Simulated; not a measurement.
**CH3BZn: a short trajectory**

Aim: follow CH3BZn for 30 steps with a Langevin thermostat (1000 K) and see how far bonds stretch and how energy moves between motion and potential.

Program: an electronic-structure code, Gaussian basis. Level of theory: r2SCAN/def2-SVP with rVV10 dispersion. These are calculated values, not measurements.

### Step 1. The relaxed structure

An earlier PBE0-D4 in a triple-zeta def2 set relaxation fixed the geometry.

6 atoms, charge 0, spin multiplicity 1.

Atoms are counted from 1 here; the program's logs count them from 0.

Bond lengths: B1–C2 1.401 Å, B1–Zn3 2.275 Å, B1–H4 1.185 Å, C2–H5 1.081 Å, C2–H6 1.093 Å. Angles: C2–B1–Zn3 105.7°, C2–B1–H4 154.2°, Zn3–B1–H4 100.2°, B1–C2–H5 129.3°, B1–C2–H6 116.9°, H5–C2–H6 113.8°.

As a file:

```csv
atom,x (Å),y (Å),z (Å)
B1,-0.4461,-0.4132,-0.2890
C2,0.0412,0.7076,0.3966
Zn3,1.3800,-1.6839,-0.7646
H4,-1.2973,-1.0821,-0.7702
H5,1.0582,0.9566,0.6664
H6,-0.6940,1.4511,0.7147
```

### Step 2. The run

in.yaml reads:

```yaml
crystal:
  periodic: [false, false, false]
  atoms:
    - {symbol: B, position_ang: [-0.446133, -0.413197, -0.289047]}
    - {symbol: C, position_ang: [0.041232, 0.707592, 0.396554]}
    - {symbol: Zn, position_ang: [1.380027, -1.683926, -0.764554]}
    - {symbol: H, position_ang: [-1.297271, -1.082069, -0.770249]}
    - {symbol: H, position_ang: [1.058226, 0.956636, 0.666430]}
    - {symbol: H, position_ang: [-0.693981, 1.451064, 0.714668]}
basis:
  gaussian: {orbitals: def2-SVP}
hamiltonian: {xc: {name: r2SCAN}, dispersion: rvv10}
md: {timestep: 1 fs, n_steps: 30, ensemble: nvt_langevin, temperature: 1000, initial_velocities: maxwell_boltzmann, friction: 0.01, seed: 128}
```

Run with:

```bash
$ dft run in.yaml --threads 2 --pin off --events-out ev --progress --plain --max-ram 4352MiB
```

Standard output, cut to the lines that bear on the results:

```text
Functional definition: r2SCAN+rVV10
  name "r2SCAN+rVV10"
  cite "Furness, Kaplan, Ning, Perdew & Sun, J. Phys. Chem. Lett. 11, 8208 (2020) doi:10.1021/acs.jpclett.0c02405"
  cite "Furness, Kaplan, Ning, Perdew & Sun, J. Phys. Chem. Lett. 11, 9248 (2020) doi:10.1021/acs.jpclett.0c03077"
  cite "Vydrov & Van Voorhis, J. Chem. Phys. 133, 244103 (2010) doi:10.1063/1.3521275"
  cite "Sabatini, Gorni & de Gironcoli, Phys. Rev. B 87, 041108(R) (2013) doi:10.1103/PhysRevB.87.041108"
  cite "Ning et al., Phys. Rev. B 106, 075422 (2022) doi:10.1103/PhysRevB.106.075422"
  parent "r2scan"
[...]
844 factors; their error is unknown
[...]
mean field -50167.93451489 eV, -1843.6375883749 hartree, gradient 7.7e-6 eV, S^2 0.000000; 0 other end points of the search recorded, 0 dependent functions left out
[...]
reference -50167.93452780 eV, -1843.6375888492 hartree; 22, 22 occupied and 52, 52 virtual orbitals, 844 factors
md step     0: t =     0.00 fs  T =   833.3 K  F+E_penalty+E_count = -50167.93451489 eV  E_kin = 0.646300 eV  (29 SCF iters)
[...]
md step     7: t =     7.00 fs  T =   188.3 K  F+E_penalty+E_count = -50167.39713941 eV  E_kin = 0.146032 eV  (31 SCF iters)
[...]
md step    14: t =    14.00 fs  T =   530.1 K  F+E_penalty+E_count = -50167.71504770 eV  E_kin = 0.411129 eV  (31 SCF iters)
[...]
md step    21: t =    21.00 fs  T =   421.5 K  F+E_penalty+E_count = -50167.52337444 eV  E_kin = 0.326877 eV  (31 SCF iters)
[...]
md step    28: t =    28.00 fs  T =   738.4 K  F+E_penalty+E_count = -50167.66171239 eV  E_kin = 0.572655 eV  (31 SCF iters)
[...]
md step    29: t =    29.00 fs  T =   608.9 K  F+E_penalty+E_count = -50167.54602054 eV  E_kin = 0.472255 eV  (31 SCF iters)
[...]
md step    30: t =    30.00 fs  T =   609.1 K  F+E_penalty+E_count = -50167.50050932 eV  E_kin = 0.472370 eV  (32 SCF iters)
Total energy: -50167.50052238 eV, -1843.6216394442 hartree
Atom 0 at    -0.393400    -0.504763    -0.156352 Å, force    -0.379586     1.167844     0.973748 eV/Å
Atom 1 at    -0.015931     0.803085     0.430863 Å, force    -0.821253    -0.993934     1.404282 eV/Å
Atom 2 at     1.323001    -1.723069    -0.824222 Å, force    -0.358887     0.381042     0.121141 eV/Å
Atom 3 at    -1.402541    -1.268234    -0.306430 Å, force     1.208922     0.805615    -0.085365 eV/Å
Atom 4 at     0.984273     1.259243     0.749959 Å, force    -1.287264    -0.603821    -0.830846 eV/Å
Atom 5 at    -0.905635     1.236424     1.114056 Å, force     1.638068    -0.756746    -1.582961 eV/Å
Dipole moment:     0.506374    -0.509800    -0.144793 e Å
```

Run time: 1.9 min. Hardware: 2 threads of Arm Neoverse V1, shared host.

### Step 3. The trajectory

One row in 2; energies are counted from the first frame:

```csv
time (fs),T (K),potential (meV),B1–C2 (Å)
0.0,833,0.0,1.401
2.0,698,144.6,1.455
4.0,590,241.4,1.491
6.0,332,447.4,1.511
8.0,174,553.8,1.516
10.0,423,401.2,1.512
12.0,598,294.2,1.497
14.0,530,219.5,1.463
16.0,774,105.8,1.412
18.0,528,306.9,1.364
20.0,423,434.4,1.332
22.0,424,397.6,1.333
24.0,436,420.1,1.363
26.0,876,141.8,1.406
28.0,738,272.8,1.444
30.0,609,434.0,1.482
```

Positions (Å) and forces (eV/Å) at 30.0 fs:

```xyz
6

B    -0.393   -0.505   -0.156   -0.380    1.168    0.974
C    -0.016    0.803    0.431   -0.821   -0.994    1.404
Zn    1.323   -1.723   -0.824   -0.359    0.381    0.121
H    -1.403   -1.268   -0.306    1.209    0.806   -0.085
H     0.984    1.259    0.750   -1.287   -0.604   -0.831
H    -0.906    1.236    1.114    1.638   -0.757   -1.583
```

### Step 4. Results

| quantity | value |
| --- | --- |
| length | 30 steps of 1.0 fs |
| temperature, first and last frame | 833, 609 K |
| temperature, second half | mean 599 K, from 361 to 876 K |
| swing of the potential | 554 meV |
| range of B1–C2 | 1.328 to 1.516 Å |

**Reading.** The temperature starts at 833 K and ranges from 174 to 876 K; in so small a system it swings widely. The first value differs from the one set because the log counts other degrees of freedom than the draw of velocities did. B1–C2 swings most, by 0.19 Å; no bond breaks. A run of 30 fs gives no averages.
